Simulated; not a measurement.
# Ge₂H₃+ (singlet): correlated methods under varied settings

What do other methods and options give for Ge₂H₃+ (singlet) at this geometry, and how long do they take?

Program: an electronic-structure code, Gaussian basis. Level of theory: the settings change from run to run. These are calculated values, not measurements.

19 further runs of the same task are left out: 6 that didn't finish, 13 set aside as unsound or not needed.

**1. What is computed**

The geometry is a PBE0/def2-TZVP stationary point (not a proven minimum) of the parent state, kept for this charge and spin. No spin-orbit coupling is included. The filled d shell of Ge may be among the frozen orbitals whatever the setting's name suggests; the logs give the count.

5 atoms, charge 1, spin multiplicity 1.

Atoms are counted from 1 here; the program's logs count them from 0.

Bond lengths: Ge1–Ge2 2.489 Å, Ge1–H3 1.550 Å, Ge1–H4 1.544 Å, Ge1–H5 1.544 Å. Angles: Ge2–Ge1–H3 104.2°, Ge2–Ge1–H4 115.6°, Ge2–Ge1–H5 115.6°, H3–Ge1–H4 106.7°, H3–Ge1–H5 106.7°, H4–Ge1–H5 107.3°.

Coordinates:

```xyz
5
charge 1, multiplicity 1
Ge   -0.0020    0.0000    1.2075
Ge   -0.0014    0.0000   -1.2815
H     1.5002    0.0000    1.5882
H    -0.6286    1.2435    1.8741
H    -0.6287   -1.2435    1.8741
```

**2. CCSD on RHF/cc-pVDZ**

in.yaml reads:

```yaml
crystal:
  periodic: [false, false, false]
  atoms:
    - {symbol: Ge, position_ang: [-0.001989, 0.000001, 1.207499]}
    - {symbol: Ge, position_ang: [-0.001381, -0.000001, -1.281547]}
    - {symbol: H, position_ang: [1.500233, -0.000013, 1.588157]}
    - {symbol: H, position_ang: [-0.628647, 1.243483, 1.874144]}
    - {symbol: H, position_ang: [-0.628670, -1.243469, 1.874145]}
basis:
  gaussian: {orbitals: cc-pVDZ}
total_charge: 1
magnetization: {spin_polarized: false}
correlation: {method: ccsd, electrons: outside_noble_gas, diis_vectors: 2}
```

Run with:

```
$ dft run in.yaml --threads 1 --pin off --events-out ev --progress --plain --max-ram 2393MiB
```

Output:

```text
Functional definition: HF
  name "HF"
  cite "Fock, Z. Phys. 61, 126 (1930) doi:10.1007/BF01340294"
  parent pbe
  exchange = exact_x
  correlation = 0
784 factors; integrals over basis functions are off by at most 9.9e-4 eV
mean field evaluation 1: about -112982.7473 eV, gradient 1.7e1 eV
mean field evaluation 2: about -112982.7506 eV, gradient 1.7e1 eV
mean field evaluation 4: about -112984.5440 eV, gradient 1.8e0 eV
mean field evaluation 8: about -112984.5822 eV, gradient 2.4e-4 eV
mean field evaluation 16: about -112984.5795 eV, gradient 1.2e-1 eV
mean field -112984.58219277 eV, -4152.1068118838 hartree, gradient 2.1e-6 eV, S^2 0.000000; 0 other end points of the search recorded, 0 dependent functions left out; unrestricted orbitals would lower it
28 core orbitals not correlated: weight in the atoms' cores, before any rotation towards them, 0.999 or more for the frozen orbitals, at most 0.000 for the correlated occupied ones
reference -112984.58219277 eV, -4152.1068118838 hartree; 5, 5 occupied and 36, 36 virtual orbitals, 784 factors
second order -3.99698546 eV of doubles, -0.00000000 eV of singles
cycle   1  -4.77959211 eV  change   -7.8e-1 eV  update   8.2e-2
cycle   2  -5.11736139 eV  change   -3.4e-1 eV  update   3.3e-2
cycle   3  -5.14350919 eV  change   -2.6e-2 eV  update   1.2e-2
cycle   4  -5.14487667 eV  change   -1.4e-3 eV  update   5.6e-3
cycle   5  -5.14541972 eV  change   -5.4e-4 eV  update   3.3e-3
cycle   6  -5.14294909 eV  change    2.5e-3 eV  update   1.3e-3
cycle   7  -5.14118523 eV  change    1.8e-3 eV  update   6.2e-4
cycle   8  -5.14082586 eV  change    3.6e-4 eV  update   2.2e-4
cycle   9  -5.14059087 eV  change    2.3e-4 eV  update   1.1e-4
cycle  10  -5.14046434 eV  change    1.3e-4 eV  update   6.9e-5
cycle  11  -5.14042904 eV  change    3.5e-5 eV  update   4.1e-5
cycle  12  -5.14041913 eV  change    9.9e-6 eV  update   2.6e-5
cycle  13  -5.14042126 eV  change   -2.1e-6 eV  update   1.1e-5
cycle  14  -5.14042681 eV  change   -5.5e-6 eV  update   6.1e-6
cycle  15  -5.14043066 eV  change   -3.9e-6 eV  update   3.3e-6
Total energy: -112989.72262343 eV, -4152.2957192262 hartree
```

It took 2 s on 1 thread of Arm Neoverse V1, shared host.

From the report: correlation -5.1404 eV; T1 0.019; largest double amplitude 0.07.

**3. NEVPT2(8,5)/cc-pVDZ**

Edit in.yaml of step 2 so:

```diff
@@ -11,3 +11,3 @@
 total_charge: 1
-magnetization: {spin_polarized: false}
-correlation: {method: ccsd, electrons: outside_noble_gas, diis_vectors: 2}
+correlation: {method: sc_nevpt2, electrons: outside_noble_gas, active_space: {window: {electrons: 8, orbitals: 5}, states: [{multiplicity: 1, weights: [0.5, 0.5]}, {multiplicity: 3, weights: [1]}], root: 0}}
+scf: {lower_state_search: off}
```

Launched as before.

Output:

```text
Functional definition: HF
  name "HF"
  cite "Fock, Z. Phys. 61, 126 (1930) doi:10.1007/BF01340294"
  parent pbe
  exchange = exact_x
  correlation = 0
these checks for a lower state are left out or cut short: stability, starts, cluster_reference, orbital_swaps, neighbouring_geometries, increment
1373 factors; integrals over basis functions are off by at most 2.3e-7 eV
mean field evaluation 1: about -112982.7480 eV, gradient 1.7e1 eV
mean field evaluation 2: about -112982.7511 eV, gradient 1.7e1 eV
mean field evaluation 4: about -112984.5429 eV, gradient 1.8e0 eV
mean field evaluation 8: about -112984.5823 eV, gradient 2.5e-4 eV
mean field -112984.58231896 eV, -4152.1068165212 hartree, gradient 2.0e-6 eV, S^2 0.000000; 0 other end points of the search recorded, 0 dependent functions left out
reference -112984.58231896 eV, -4152.1068165212 hartree; 33, 33 occupied and 36, 36 virtual orbitals, 1373 factors
state -112984.78396276 eV, -4152.1142267941 hartree
state -112982.69186409 eV, -4152.0373435863 hartree
state -112984.78396276 eV, -4152.1142267941 hartree; corrected -112988.29412511 eV, -4152.2432228815 hartree
state -112982.69186409 eV, -4152.0373435863 hartree; corrected -112986.36746855 eV, -4152.1724195588 hartree
state -112983.80802030 eV, -4152.0783615705 hartree
state -112983.80802030 eV, -4152.0783615705 hartree; corrected -112987.28811942 eV, -4152.2062528543 hartree
WARN: 1 active orbitals are nearly empty or full. The corrections depend on them more than the energy does, and are more stable in an active space without them
Total energy: -112988.29412511 eV, -4152.2432228815 hartree
Checks for a lower state left out: stability, starts, cluster_reference, orbital_swaps, neighbouring_geometries, increment
```

It took 7 s on 1 thread of Arm Neoverse V1, shared host; peak memory 0.29 GiB.

From the report: 13 determinants; active occupations (of the averaged states) 2.00, 2.00, 1.99, 1.25, 0.76. The report marks this result as in doubt.

**4. CISD/STO-3G**

in.yaml reads:

```yaml
crystal:
  periodic: [false, false, false]
  atoms:
    - {symbol: Ge, position_ang: [-0.001989, 0.000001, 1.207499]}
    - {symbol: Ge, position_ang: [-0.001381, -0.000001, -1.281547]}
    - {symbol: H, position_ang: [1.500233, -0.000013, 1.588157]}
    - {symbol: H, position_ang: [-0.628647, 1.243483, 1.874144]}
    - {symbol: H, position_ang: [-0.628670, -1.243469, 1.874145]}
basis:
  gaussian: {orbitals: STO-3G}
total_charge: 1
correlation: {active_space: {ras: {orbitals: [15, 0, 6], electrons: 30, max_holes: 2, max_particles: 2}, fixed_orbitals: true}}
output: {forces: true}
```

Same command.

Output:

```text
Functional definition: HF
  name "HF"
  cite "Fock, Z. Phys. 61, 126 (1930) doi:10.1007/BF01340294"
  parent pbe
  exchange = exact_x
  correlation = 0
392 factors; integrals over basis functions are off by at most 2.9e-5 eV
mean field evaluation 1: about -111702.1658 eV, gradient 1.3e1 eV
mean field evaluation 2: about -111702.1651 eV, gradient 1.3e1 eV
mean field evaluation 4: about -111703.3512 eV, gradient 6.9e-1 eV
mean field evaluation 8: about -111703.3550 eV, gradient 2.5e-6 eV
mean field -111703.35504175 eV, -4105.0225825310 hartree, gradient 2.6e-6 eV, S^2 0.000000; 0 other end points of the search recorded, 0 dependent functions left out
reference -111703.35504175 eV, -4105.0225825310 hartree; 33, 33 occupied and 6, 6 virtual orbitals, 392 factors
state -111705.79692674 eV, -4105.1123201492 hartree
the calculation of the forces begins
Total energy: -111705.79692674 eV, -4105.1123201492 hartree
Atom 0 at    -0.001989     0.000001     1.207499 Å, force     0.572247    -0.000004     2.053812 eV/Å
Atom 1 at    -0.001381    -0.000001    -1.281547 Å, force    -0.129181     0.000002     0.725879 eV/Å
Atom 2 at     1.500233    -0.000013     1.588157 Å, force    -1.506308     0.000014    -0.603803 eV/Å
Atom 3 at    -0.628647     1.243483     1.874144 Å, force     0.531610    -1.162756    -1.087943 eV/Å
Atom 4 at    -0.628670    -1.243469     1.874145 Å, force     0.531632     1.162745    -1.087944 eV/Å
Dipole moment:    -0.042476    -0.000000    -0.789056 e Å
```

It took 0.99 s on 1 thread of Arm Neoverse V1, shared host.

From the report: 5,771 determinants.

**5. CCSD/cc-pVDZ**

Edit in.yaml of step 4 so:

```diff
@@ -9,5 +9,6 @@
 basis:
-  gaussian: {orbitals: STO-3G}
+  gaussian: {orbitals: cc-pVDZ}
 total_charge: 1
-correlation: {active_space: {ras: {orbitals: [15, 0, 6], electrons: 30, max_holes: 2, max_particles: 2}, fixed_orbitals: true}}
-output: {forces: true}
+magnetization: {spin_polarized: false}
+hamiltonian: {xc: {name: PBE0}}
+correlation: {method: ccsd, electrons: valence}
```

The command is unchanged.

Output:

```text
Functional definition: PBE0
  name "PBE0"
  cite "Adamo & Barone, J. Chem. Phys. 110, 6158 (1999) doi:10.1063/1.478522"
  cite "Perdew, Burke & Ernzerhof, Phys. Rev. Lett. 77, 3865 (1996) doi:10.1103/PhysRevLett.77.3865"
  parent pbe
  parameter a = 0.25
  parameter kappa = 0.804
  parameter beta = 0.06672455060314922
  exchange = (1 - a)*pbe_x(kappa = kappa, mu = beta*pi^2/3) + a*exact_x
  correlation = pbe_c(beta = beta)
784 factors; integrals over basis functions are off by at most 9.9e-4 eV
mean field evaluation 1: about -113057.3702 eV, gradient 2.1e1 eV
mean field evaluation 2: about -113057.3952 eV, gradient 2.1e1 eV
mean field evaluation 4: about -113059.8894 eV, gradient 6.2e0 eV
mean field evaluation 8: about -113060.0162 eV, gradient 2.0e-1 eV
mean field evaluation 16: about -113060.0165 eV, gradient 1.7e-5 eV
mean field -113060.01647453 eV, -4154.8789706073 hartree, gradient 4.5e-6 eV, S^2 0.000000; 0 other end points of the search recorded, 0 dependent functions left out
18 core orbitals not correlated: weight in the atoms' cores, before any rotation towards them, 1.000 or more for the frozen orbitals, at most 0.000 for the correlated occupied ones
reference -112983.96847703 eV, -4152.0842582465 hartree; 15, 15 occupied and 36, 36 virtual orbitals, 784 factors
second order -5.48183887 eV of doubles, -0.46970091 eV of singles
cycle   1  -6.32570298 eV  change   -3.9e-1 eV  update   8.5e-2
cycle   2  -6.60077818 eV  change   -2.8e-1 eV  update   3.3e-2
cycle   3  -6.69124886 eV  change   -9.0e-2 eV  update   1.4e-2
cycle   4  -6.69060546 eV  change    6.4e-4 eV  update   4.5e-3
cycle   5  -6.69172333 eV  change   -1.1e-3 eV  update   1.8e-3
cycle   6  -6.69137541 eV  change    3.5e-4 eV  update   6.6e-4
cycle   7  -6.69129032 eV  change    8.5e-5 eV  update   2.1e-4
cycle   8  -6.69140394 eV  change   -1.1e-4 eV  update   6.3e-5
cycle   9  -6.69142202 eV  change   -1.8e-5 eV  update   1.8e-5
Total energy: -112990.65989905 eV, -4152.3301634702 hartree
```

Run time: 4.1 s. Hardware: 1 thread of Arm Neoverse V1, shared host.

From the report: correlation -6.6914 eV; T1 0.014; largest double amplitude 0.07. The orbitals are Kohn-Sham ones, so correlation energy and T1 don't compare with those on Hartree-Fock orbitals.

**6. CCSDT(Q)/B on UHF/STO-3G**

Edit in.yaml of step 5 so:

```diff
@@ -9,6 +9,5 @@
 basis:
-  gaussian: {orbitals: cc-pVDZ}
+  gaussian: {orbitals: STO-3G}
 total_charge: 1
-magnetization: {spin_polarized: false}
-hamiltonian: {xc: {name: PBE0}}
-correlation: {method: ccsd, electrons: valence}
+magnetization: {spin_polarized: true, initial_magnetization: 0}
+correlation: {method: ccsdt_q_b, electrons: outside_noble_gas, diis_vectors: 2}
```

Launched as before.

Output:

```text
Functional definition: HF
  name "HF"
  cite "Fock, Z. Phys. 61, 126 (1930) doi:10.1007/BF01340294"
  parent pbe
  exchange = exact_x
  correlation = 0
498 factors; integrals over basis functions are off by at most 3.5e-8 eV
mean field evaluation 1: about -111702.1653 eV, gradient 8.9e0 eV
mean field evaluation 2: about -111702.1653 eV, gradient 8.8e0 eV
mean field evaluation 4: about -111703.3503 eV, gradient 4.9e-1 eV
mean field evaluation 8: about -111703.3552 eV, gradient 2.9e-6 eV
mean field evaluation 16: about -111703.3705 eV, gradient 1.3e-6 eV
mean field evaluation 32: about -111703.3561 eV, gradient 8.6e-2 eV
mean field evaluation 64: about -111703.3684 eV, gradient 2.0e-2 eV
mean field evaluation 96: about -111701.8908 eV, gradient 2.6e-4 eV
mean field evaluation 128: about -111701.9267 eV, gradient 5.7e-4 eV
mean field evaluation 160: about -111701.8908 eV, gradient 1.4e-3 eV
mean field -111703.37048363 eV, -4105.0231500095 hartree, gradient 1.3e-6 eV, S^2 0.168950; 10 other end points of the search recorded, 0 dependent functions left out
determinant -111703.37048363 eV, -4105.0231500095 hartree, with singles and doubles -111705.84423405 eV, -4105.1140586607 hartree
determinant -111701.92670384 eV, -4104.9700920809 hartree, with singles and doubles -111704.23702700 eV, -4105.0549948910 hartree
determinant -111701.89078645 eV, -4104.9687721411 hartree, with singles and doubles -111704.19957949 eV, -4105.0536187205 hartree
determinant -111703.35519715 eV, -4105.0225882416 hartree, with singles and doubles -111705.85028655 eV, -4105.1142810858 hartree
determinant -111703.37048363 eV, -4105.0231500095 hartree, with singles and doubles -111705.84837028 eV, -4105.1142106643 hartree
determinant -111703.35519715 eV, -4105.0225882416 hartree, with singles and doubles -111705.84980182 eV, -4105.1142632723 hartree
28 core orbitals not correlated, not the lowest: weight in the atoms' cores, before any rotation towards them, 0.928 or more for the frozen orbitals, at most 0.060 for the correlated occupied ones
reference -111703.35519715 eV, -4105.0225882416 hartree; 5, 5 occupied and 6, 6 virtual orbitals, 498 factors
second order -1.59574150 eV of doubles, -0.00000000 eV of singles
cycle   1  -2.14102734 eV  change   -5.5e-1 eV  update   7.8e-2
cycle   2  -2.50358243 eV  change   -3.6e-1 eV  update   3.5e-2
cycle   3  -2.52043686 eV  change   -1.7e-2 eV  update   1.1e-2
cycle   4  -2.52391647 eV  change   -3.5e-3 eV  update   4.6e-3
cycle   5  -2.52648426 eV  change   -2.6e-3 eV  update   2.9e-3
cycle   6  -2.52463020 eV  change    1.9e-3 eV  update   9.9e-4
cycle   7  -2.52325533 eV  change    1.4e-3 eV  update   5.3e-4
cycle   8  -2.52278075 eV  change    4.7e-4 eV  update   3.6e-4
cycle   9  -2.52258419 eV  change    2.0e-4 eV  update   9.7e-5
cycle  10  -2.52246858 eV  change    1.2e-4 eV  update   6.2e-5
cycle  11  -2.52243669 eV  change    3.2e-5 eV  update   3.4e-5
cycle  12  -2.52243667 eV  change    1.7e-8 eV  update   2.1e-5
cycle  13  -2.52244087 eV  change   -4.2e-6 eV  update   1.1e-5
cycle  14  -2.52244685 eV  change   -6.0e-6 eV  update   5.0e-6
cycle  15  -2.52245075 eV  change   -3.9e-6 eV  update   2.6e-6
cycle  16  -2.52245230 eV  change   -1.5e-6 eV  update   1.7e-6
cycle  17  -2.52245311 eV  change   -8.1e-7 eV  update   1.0e-6
perturbative correction -0.00156975 eV, -0.0000576874 hartree
Total energy: -111705.87922001 eV, -4105.1153443710 hartree
```

It took 6.5 s on 1 thread of Arm Neoverse V1, shared host.

From the report: ⟨S²⟩ of the determinant 0.000 (pure singlet: 0.00); correlation -2.5240 eV; T1 0.012; largest double amplitude 0.09.

**7. CCSD(T) on UHF/cc-pVDZ**

Edit in.yaml of step 6 so:

```diff
@@ -9,5 +9,6 @@
 basis:
-  gaussian: {orbitals: STO-3G}
+  gaussian: {orbitals: cc-pVDZ}
 total_charge: 1
 magnetization: {spin_polarized: true, initial_magnetization: 0}
-correlation: {method: ccsdt_q_b, electrons: outside_noble_gas, diis_vectors: 2}
+hamiltonian: {pseudopotentials: {relativity: none}}
+correlation: {method: ccsd_t, electrons: outside_noble_gas, diis_vectors: 4}
```

Launched as before.

Output:

```text
Functional definition: HF
  name "HF"
  cite "Fock, Z. Phys. 61, 126 (1930) doi:10.1007/BF01340294"
  parent pbe
  exchange = exact_x
  correlation = 0
784 factors; integrals over basis functions are off by at most 9.9e-4 eV
mean field evaluation 1: about -112982.7473 eV, gradient 1.2e1 eV
mean field evaluation 2: about -112982.7506 eV, gradient 1.2e1 eV
mean field evaluation 4: about -112984.5437 eV, gradient 1.3e0 eV
mean field evaluation 8: about -112984.5822 eV, gradient 9.8e-3 eV
mean field evaluation 16: about -112984.6001 eV, gradient 2.8e-1 eV
mean field evaluation 32: about -112984.5949 eV, gradient 3.4e-1 eV
mean field evaluation 64: about -112984.5822 eV, gradient 3.6e-2 eV
mean field evaluation 96: about -112984.5987 eV, gradient 3.4e-1 eV
mean field evaluation 128: about -112983.5294 eV, gradient 2.0e-3 eV
mean field evaluation 160: about -112981.3650 eV, gradient 2.8e0 eV
mean field evaluation 192: about -112983.5870 eV, gradient 3.5e-1 eV
mean field evaluation 224: about -112983.5893 eV, gradient 1.2e-2 eV
mean field evaluation 256: about -112980.5694 eV, gradient 2.5e-2 eV
mean field evaluation 288: about -112980.4546 eV, gradient 8.5e-1 eV
mean field evaluation 320: about -112984.5822 eV, gradient 1.9e-3 eV
mean field evaluation 352: about -112983.5294 eV, gradient 3.8e-4 eV
mean field evaluation 384: about -112983.5297 eV, gradient 4.9e-2 eV
mean field -112984.60775618 eV, -4152.1077513217 hartree, gradient 8.3e-8 eV, S^2 0.245365; 13 other end points of the search recorded, 0 dependent functions left out
determinant -112984.60775618 eV, -4152.1077513217 hartree, with singles and doubles -112989.68890326 eV, -4152.2944800330 hartree
determinant -112984.60219874 eV, -4152.1075470897 hartree, with singles and doubles -112989.69289353 eV, -4152.2946266727 hartree
determinant -112983.58929799 eV, -4152.0703236737 hartree, with singles and doubles -112988.27375859 eV, -4152.2424744256 hartree
determinant -112983.52938222 eV, -4152.0681218097 hartree, with singles and doubles -112988.21801362 eV, -4152.2404258356 hartree
determinant -112984.60775618 eV, -4152.1077513217 hartree, with singles and doubles -112989.71787498 eV, -4152.2955447239 hartree
determinant -112984.60219874 eV, -4152.1075470897 hartree, with singles and doubles -112989.71842754 eV, -4152.2955650303 hartree
mean field evaluation 416: about -112984.6022 eV, gradient 3.1e-6 eV
28 core orbitals not correlated: weight in the atoms' cores, before any rotation towards them, 0.999 or more for the frozen orbitals, at most 0.000 for the correlated occupied ones
reference -112984.60219874 eV, -4152.1075470897 hartree; 5, 5 occupied and 36, 36 virtual orbitals, 784 factors
second order -3.87795317 eV of doubles, -0.00000000 eV of singles
cycle   1  -5.11622933 eV  change   -5.2e-7 eV  update   1.5e-6
perturbative correction -0.13151006 eV, -0.0048329054 hartree
Total energy: -112989.84993812 eV, -4152.3003979549 hartree
```

Run time: 29 s. Hardware: 1 thread of Arm Neoverse V1, shared host; peak memory 0.26 GiB.

From the report: ⟨S²⟩ of the determinant 0.218 (pure singlet: 0.00); correlation -5.2477 eV; T1 0.069; largest double amplitude 0.07.

**8. All runs side by side**

Where basis and cores are those of an earlier RCCSDT(Q)/cc-pVDZ run (-112989.8886 eV), and the state is the same kind, the miss against it is given. † marks a result that the program doubts.

```csv
level,correlated,functions,energy (eV),from RCCSDT(Q) (meV),time
CCSD on RHF/cc-pVDZ,outside noble gas,69,-112989.7226,166.0,2 s
"NEVPT2(8,5)/cc-pVDZ (lowest root of an average) †",outside noble gas,69,-112988.2941,,7 s
CISD/STO-3G,valence,39,-111705.7969,,0.99 s
CCSD/cc-pVDZ (on PBE0 orbitals),valence,69,-112990.6599,,4.1 s
CCSDT(Q)/B on UHF/STO-3G,outside noble gas,39,-111705.8792,,6.5 s
CCSD(T) on UHF/cc-pVDZ,outside noble gas,69,-112989.8499,,29 s
```

**9. Results**

| quantity | value |
| --- | --- |
| runs | 6 |
| quickest | CISD/STO-3G, 0.99 s |
| slowest | CCSD(T) on UHF/cc-pVDZ, 29 s |

**Reading.** Total energies in different bases, with other cores or another treatment of relativity can't be set against each other. CCSD(T) on UHF/cc-pVDZ took 29 times as long as CISD/STO-3G; the jobs differ in more than the method.
